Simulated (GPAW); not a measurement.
# Sn3Te2Se (P-3m1) in GPAW: a series of runs

One crystal, Sn3Te2Se, is run at these levels: PBEsol, LDA; tasks: band structure.

All numbers are computed with GPAW 26.7.0; they aren't measurements. Logs are shortened: lines on timing, memory, paths and dates and some standing lists are left out, and cuts for length are marked. The log counts tension as positive stress, the text compression.

### 1 The structure

It takes space group P-3m1 (No. 164, trigonal). The conventional cell has a = 4.428 Å, b = 4.428 Å, c = 10.793 Å, α = 90.00°, β = 90.00°, γ = 120.00°. Te (site symmetry 3m) is surrounded by 6 Sn at 3.17 Å. Sn (site symmetry 3m) has 3 Se at 3.04 Å and 3 Te at 3.17 Å as nearest neighbours. Sn (site symmetry -3m) is surrounded by 6 Te at 3.17 Å. Se (site symmetry -3m) has 6 Sn at 3.04 Å as nearest neighbours.

The cell comes from a database or a generator and needn't be the stable form of this composition.

### 2 Band structure, PBEsol

run.py

```python
from ase import Atoms
from ase.dft.bandgap import bandgap
from ase.io import write
from ase.units import GPa
from ase.parallel import parprint
from gpaw import GPAW, PW, setup_paths

setup_paths.insert(0, '.')

atoms = Atoms(['Te', 'Te', 'Sn', 'Sn', 'Sn', 'Se'],
              cell=[[4.4283485555, 0.0, 0.0],
                    [-2.2141742777, 3.8350623458, 0.0],
                    [0.0, 0.0, 10.7926003]],
              scaled_positions=[[0.6666666667, 0.3333333333, 0.3258086],
                                [0.3333333333, 0.6666666667, 0.6741914],
                                [0.6666666667, 0.3333333333, 0.84825191],
                                [0.3333333333, 0.6666666667, 0.15174809],
                                [0.0, 0.0, 0.5],
                                [0.0, 0.0, 0.0]],
              pbc=True)

calc = GPAW(mode=PW(600),
            xc='PBEsol',
            kpts={'size': (5, 5, 2), 'gamma': True},
            occupations={'name': 'fermi-dirac', 'width': 0.05},
            nbands=48,
            convergence={'density': 1e-05, 'energy': 1e-05},
            maxiter=150,
            txt='gpaw.txt')
atoms.calc = calc
energy = atoms.get_potential_energy()
forces = atoms.get_forces()
stress = atoms.get_stress()
calc.write('gs.gpw')
write('result.traj', atoms)
parprint(f'Energy: {energy:.6f} eV')
parprint('Forces (eV/A):')
parprint(forces.round(4))
parprint('Stress (GPa):', (stress / GPa).round(3))
parprint('Fermi level:', round(calc.get_fermi_level(), 4), 'eV')
parprint(f'Gap: {bandgap(calc)[0]:.4f} eV, direct: {bandgap(calc, direct=True)[0]:.4f} eV')

path = atoms.cell.bandpath('GMKGALHA,LM,KH', npoints=80, eps=1e-4)
bs_calc = calc.fixed_density(kpts=path, symmetry='off', nbands=79,
                             convergence={'bands': 'CBM+6.0', 'eigenstates': 1e-6}, txt='bands.txt')
bs = bs_calc.band_structure()
bs.write('bs.json')
parprint(f'Gap on the path: {bandgap(bs_calc)[0]:.4f} eV')
```

Potentials or basis: PAW data sets generated in the run's folder for this functional, pw.

Run with:

```sh
> gpaw-setup -f PBEsol Se Sn Te
> OMP_NUM_THREADS=1 mpirun -n 4 gpaw python run.py
```

gpaw.txt:

```text
__  _  _
 | _ |_)|_||  |
 |__||  | ||/\| - 26.7.0

Input parameters:
  mode=PW(ecut=600.0),
  convergence={'density': 1e-05, 'energy': 1e-05},
  kpts=MonkhorstPack(size=(5, 5, 2), gamma=True),
  maxiter=150,
  nbands=48,
  occupations=Occupations(name='fermi-dirac', width=0.05),
  xc=XC(name='PBEsol')

Diagonalizing LCAO Hamiltonian
Converting LCAO to pw mode

             Sn

         Te

       Sn
             Te

         Sn

       Se

Atoms  # Å, Bohr magnetons
|   | symbol |         x |        y |        z |    initial magnetic moments |
|---|--------|-----------|----------|----------|-----------------------------|
| 0 |     Te |  2.214174 | 1.278354 | 3.516322 | ( 0.0000,  0.0000,  0.0000) |
| 1 |     Te | -0.000000 | 2.556708 | 7.276278 | ( 0.0000,  0.0000,  0.0000) |
| 2 |     Sn |  2.214174 | 1.278354 | 9.154844 | ( 0.0000,  0.0000,  0.0000) |
| 3 |     Sn | -0.000000 | 2.556708 | 1.637756 | ( 0.0000,  0.0000,  0.0000) |
| 4 |     Sn |  0.000000 | 0.000000 | 5.396300 | ( 0.0000,  0.0000,  0.0000) |
| 5 |     Se |  0.000000 | 0.000000 | 0.000000 | ( 0.0000,  0.0000,  0.0000) |

Unit cell  # Å
| periodic |         x |        y |         z |   lengths |     angles |
|----------|-----------|----------|-----------|-----------|------------|
|      yes |  4.428349 | 0.000000 |  0.000000 |  4.428349 |  90.000000 |
|      yes | -2.214174 | 3.835062 |  0.000000 |  4.428349 |  90.000000 |
|      yes |  0.000000 | 0.000000 | 10.792600 | 10.792600 | 120.000000 |

Number of symmetries: 12
Symmetry operations  # r_c * U_cc + t_c -> r_c
|    | kind |            matrix            |
|----|------|------------------------------|
|  0 |  σ   |  1, 1, 0,  0,-1, 0,  0, 0, 1 |
|  1 |  S6  |  1, 1, 0, -1, 0, 0,  0, 0,-1 |
|  2 |  E   |  1, 0, 0,  0, 1, 0,  0, 0, 1 |
|  3 |  C2  |  1, 0, 0, -1,-1, 0,  0, 0,-1 |
|  4 |  C2  |  0, 1, 0,  1, 0, 0,  0, 0,-1 |
|  5 |  C3  |  0, 1, 0, -1,-1, 0,  0, 0, 1 |
|  6 |  S6  |  0,-1, 0,  1, 1, 0,  0, 0,-1 |
|  7 |  σ   |  0,-1, 0, -1, 0, 0,  0, 0, 1 |
|  8 |  σ   | -1, 0, 0,  1, 1, 0,  0, 0, 1 |
|  9 |  i   | -1, 0, 0,  0,-1, 0,  0, 0,-1 |
| 10 |  C3  | -1,-1, 0,  1, 0, 0,  0, 0, 1 |
| 11 |  C2  | -1,-1, 0,  0, 1, 0,  0, 0,-1 |

BZ-sampling:
  Number of BZ points: 50
  Number of IBZ points: 10

  Monkhorst-Pack size: [5, 5, 2]
  Monkhorst-Pack shift: [0.0, 0.0, 0.25]

K-points  # in reciprocal-cell coordinates
|   |                                coordinates |     weight |
|---|--------------------------------------------|------------|
| 0 | (  0.00000000,   0.00000000,   0.00000000) | 0.02000000 |
| 1 | (  0.00000000,   0.00000000,   0.50000000) | 0.02000000 |
| 2 | (  0.20000000,   0.00000000,   0.00000000) | 0.12000000 |
| 3 | (  0.20000000,   0.00000000,   0.50000000) | 0.12000000 |
| 4 | (  0.40000000,  -0.20000000,   0.00000000) | 0.12000000 |
| 5 | (  0.40000000,  -0.20000000,   0.50000000) | 0.12000000 |
| 6 | (  0.40000000,   0.00000000,   0.00000000) | 0.12000000 |
| 7 | (  0.40000000,   0.00000000,   0.50000000) | 0.12000000 |
| 8 | (  0.40000000,   0.40000000,   0.00000000) | 0.12000000 |
| 9 | (  0.40000000,   0.40000000,   0.50000000) | 0.12000000 |

Plane wave coefficients: 6140
Cutoff: 600.0 eV

Spin-components: 1 (collinear spins)
Bands:           48
Projectors:      33
Spin-degeneracy: 2
Datatype:        complex128

Parallelization:
  kpt:    2
  domain: 2
  band:   1

Density:
  Valence electrons: 60.0
  Components: 1
  Grid points: [27 27 63]
  Charge: 0.0  # |e|

Potential:
  Grid points: [27 27 63]

species:
  Te:
    name:    Tellurium
    Z:       52.0
    valence: 6
    core:    46
    charge:  0.0  # [|e|]
    compensation charges:
      type: gauss
      rc: 0.36  # [Å]
      lmax: 2
    cutoffs:
      filter: 2.09  # [Å]
      core: 3.17  # [Å]
    projectors
    | kind |    occ | energy [eV] | rcut [Å] |
    |------|--------|-------------|----------|
    |   5s |  2.000 |     -15.132 |    1.180 |
    |   5p |  4.000 |      -5.970 |    1.196 |
    |    s |        |      12.080 |    1.180 |
    |    p |        |      21.241 |    1.196 |
    |    d |        |       0.000 |    1.238 |

    Using partial waves for Te as LCAO basis

  Sn:
    name:    Tin
    Z:       50.0
    valence: 14
    core:    36
    charge:  0.0  # [|e|]
    compensation charges:
      type: gauss
      rc: 0.38  # [Å]
      lmax: 2
    cutoffs:
      filter: 2.23  # [Å]
      core: 2.35  # [Å]
    projectors
    | kind |    occ | energy [eV] | rcut [Å] |
    |------|--------|-------------|----------|
    |   5s |  2.000 |     -10.584 |    1.201 |
    |   5p |  2.000 |      -3.711 |    1.270 |
    |   4d | 10.000 |     -25.798 |    1.185 |
    |    s |        |      16.628 |    1.201 |
    |    p |        |      23.501 |    1.270 |
    |    d |        |       1.413 |    1.185 |

    Using partial waves for Sn as LCAO basis

  Se:
    name:    Selenium
    Z:       34.0
    valence: 6
    core:    28
    charge:  0.0  # [|e|]
    compensation charges:
      type: gauss
      rc: 0.27  # [Å]
      lmax: 2
    cutoffs:
      filter: 1.77  # [Å]
      core: 2.67  # [Å]
    projectors
    | kind |    occ | energy [eV] | rcut [Å] |
    |------|--------|-------------|----------|
    |   4s |  2.000 |     -17.281 |    0.847 |
    |   4p |  4.000 |      -6.511 |    1.005 |
    |    s |        |       9.930 |    0.847 |
    |    p |        |      20.700 |    1.005 |
    |    d |        |       0.000 |    0.847 |

    Using partial waves for Se as LCAO basis

Reference energy: -939289.858798  # eV

eigensolver:
  PPCG
  Converge bands: occupied
  niter=2

density mixing:
  MSR1-Mixer
  Pratt-step length: 0.05
  Maximum mixing coefficient: 0.75
  Old densities: 10
  SVD Regularization: 0.005
  Good broyden scale: 1.0
  Trust region scale: 1.0
  Backstep threshold: 4.0
  History deletion threshold: 6.0
  Fourier metric: weight=20.0, sigma=0.015

occupation numbers:
  Fermi-Dirac:
    width: 0.0500  # eV

poisson solver:
  ecut: 4800.0  # eV

xc functional:
  name: PBEsol with 2 nearest neighbor stencil

convergence criteria:
- Maximum integral of absolute [dens]ity change: 1e-05 electrons / valence electron
- Maximum [total energy] change in last 3 cyles: 1e-05 eV / valence electron
- Maximum integral of absolute [eigenst]ate change: 4e-08 eV^2 / valence electron
maximum number of iterations: 150

SCF iterations
|iter     | |      energy | eigst |  dens |
|---------|-|-------------|-------|-------|
|iter:   1| |  -26.484791 | +0.21 |       |
|iter:   2| |  -26.501710 | -1.76 | -1.42 |
|iter:   3| |  -26.332789 | -2.49 | -1.47 |
|iter:   4| |  -26.371742 | -2.98 | -1.88 |
|iter:   5| |  -26.305272 | -3.48 | -1.96 |
|iter:   6| |  -26.305146 | -4.73 | -2.51 |
|iter:   7| |  -26.305130c| -5.77 | -3.18 |
|iter:   8| |  -26.305125c| -6.47 | -3.61 |
|iter:   9| |  -26.305125c| -7.61c| -4.34 |
|iter:  10| |  -26.305126c| -7.84c| -4.77 |
|iter:  11| |  -26.305125c| -8.25c| -5.78c|

Converged in 11 steps
Energy contributions relative to reference atoms: (reference = -939289.858798)

Energy contributions:
  Kinetic:          27.585623
  Coulomb:         -30.395477
  Zero:              0.228898
  External:          0.000000
  Xc:              -23.723029
  Entropy:          -0.002282
  Spinorbit:         0.000000
  ----------------------------
  Free energy:     -26.306266
  Extrapolated:    -26.305125

dipole moment: (-15.683379, -27.164409, -39.772568)  # |e|*Ang

Fermi level: 6.017
Eigenvalues  # (at kpt = [0.000, 0.000, 0.000])
| band index |      eig [eV] | occ [0-2] |
|------------|---------------|-----------|
|          0 |       -15.775 |     2.000 |
|        ... |               |           |
|         22 |         3.425 |     2.000 |
|         23 |         3.868 |     2.000 |
|         24 |         4.176 |     2.000 |
|         25 |         4.176 |     2.000 |
|         26 |         4.293 |     2.000 |
|         27 |         4.293 |     2.000 |
[... 8 lines left out ...]
|         36 |         9.522 |     0.000 |
|         37 |         9.522 |     0.000 |
|        ... |               |           |
|         47 |        13.240 |     0.000 |

Gap: 0.174 eV
Transition (v -> c):
  (s=0, k=1, n=29, [0.00, 0.00, 0.50]) -> (s=0, k=1, n=30, [0.00, 0.00, 0.50])
No difference between direct/indirect transitions

Forces  # eV/Ang
|        x |        y |        z |
|----------|----------|----------|
| -0.00000 |  0.00000 |  0.00271 |  # Te   0
|  0.00000 | -0.00000 | -0.00271 |  # Te   1
|  0.00000 |  0.00000 | -0.01720 |  # Sn   2
|  0.00000 |  0.00000 |  0.01720 |  # Sn   3
| -0.00000 | -0.00000 |  0.00000 |  # Sn   4
| -0.00000 | -0.00000 |  0.00000 |  # Se   5

Stress tensor  # eV/Ang^3
|         x |         y |        z |
|-----------|-----------|----------|
|  0.013304 | -0.000000 | 0.000000 |
| -0.000000 |  0.013304 | 0.000000 |
|  0.000000 |  0.000000 | 0.011631 |

# Writing to gs.gpw (mode='')
```

Wall time 3.5 min (4 MPI ranks of Intel Xeon at 2.70GHz, shared host); peak memory 0.49 GiB.

Results:

| Quantity | Value |
| --- | --- |
| Free energy | -26.3063 eV |
| Pressure | -2.0 GPa |
| Largest force | 0.017 eV/Å |
| Band gap on the k mesh | 0.17 eV, direct |
| Band gap along the path | 0.09 eV, indirect (least direct gap 0.17 eV) |

Forces on the atoms (eV/Å):
```
Te   0.000  0.000  0.003
Te   0.000  0.000 -0.003
Sn   0.000  0.000 -0.017
Sn   0.000  0.000  0.017
Sn   0.000  0.000  0.000
Se   0.000  0.000  0.000
```

Levels at the corners of the path, in eV from the valence-band top:
```tsv
point	band 28	band 29	band 30	band 31	band 32	band 33
Γ	-1.64	-0.77	-0.57	1.10	1.13	1.14
M	-2.30	-1.61	-1.58	1.54	1.56	1.70
K	-2.10	-2.04	-2.04	2.12	2.12	2.16
Γ	-1.64	-0.77	-0.57	1.10	1.13	1.14
A	-1.58	-1.31	0.00	0.17	0.61	0.61
L	-1.77	-1.73	-0.06	0.19	0.66	0.67
H	-0.91	-0.85	-0.85	0.62	0.96	0.96
A	-1.58	-1.31	0.00	0.17	0.61	0.61
L	-1.77	-1.73	-0.06	0.19	0.66	0.67
M	-2.30	-1.61	-1.58	1.54	1.56	1.70
K	-2.10	-2.04	-2.04	2.12	2.12	2.16
H	-0.91	-0.85	-0.85	0.62	0.96	0.96
```


### 3 Band structure, LDA

Changes to run.py since step 2:

```diff
@@ -5,5 +5,3 @@
 from ase.parallel import parprint
-from gpaw import GPAW, PW, setup_paths
-
-setup_paths.insert(0, '.')
+from gpaw import GPAW, PW
 
@@ -22,3 +20,3 @@
 calc = GPAW(mode=PW(600),
-            xc='PBEsol',
+            xc='LDA',
             kpts={'size': (5, 5, 2), 'gamma': True},
```

Potentials or basis: the program's PAW data sets (release 1.2.1) made for this functional, pw.

Run with:

```sh
> OMP_NUM_THREADS=1 mpirun -n 4 gpaw python run.py
```

Run time: 3.1 min. Hardware: 4 MPI ranks of Intel Xeon at 2.70GHz, shared host; peak memory 0.49 GiB.

Results (log left out):

```
Free energy             : -27.8689 eV
Pressure                : -3.2 GPa
Largest force           : 0.022 eV/Å
Band gap on the k mesh  : 0.14 eV, direct
Band gap along the path : 0.09 eV, indirect (least direct gap 0.14 eV)
```

Forces in eV/Å, atoms in the order of the input:
```
Te   0.000  0.000  0.002
Te   0.000  0.000 -0.002
Sn   0.000  0.000 -0.022
Sn   0.000  0.000  0.022
Sn   0.000  0.000  0.000
Se   0.000  0.000  0.000
```

Stress tensor (GPa, compression positive):
```
-3.33  0.00  0.00
 0.00 -3.33  0.00
 0.00  0.00 -3.06
```

Levels at the corners of the path, in eV from the valence-band top:
```tsv
point	band 27	band 28	band 29	band 30	band 31	band 32	band 33	band 34
Γ	-1.61	-1.61	-0.79	-0.59	1.08	1.13	1.14	1.14
M	-2.57	-2.26	-1.62	-1.58	1.53	1.56	1.71	1.94
K	-2.68	-2.10	-2.04	-2.04	2.11	2.11	2.16	2.41
Γ	-1.61	-1.61	-0.79	-0.59	1.08	1.13	1.14	1.14
A	-1.54	-1.54	-1.31	0.00	0.14	0.61	0.61	2.41
L	-2.89	-1.73	-1.69	-0.05	0.16	0.66	0.67	3.04
H	-3.84	-0.90	-0.84	-0.84	0.61	0.95	0.95	3.57
A	-1.54	-1.54	-1.31	0.00	0.14	0.61	0.61	2.41
L	-2.89	-1.73	-1.69	-0.05	0.16	0.66	0.67	3.04
M	-2.57	-2.26	-1.62	-1.58	1.53	1.56	1.71	1.94
K	-2.68	-2.10	-2.04	-2.04	2.11	2.11	2.16	2.41
H	-3.84	-0.90	-0.84	-0.84	0.61	0.95	0.95	3.57
```

Caveat: spin-orbit coupling is left out, which moves the levels of the heavy elements.
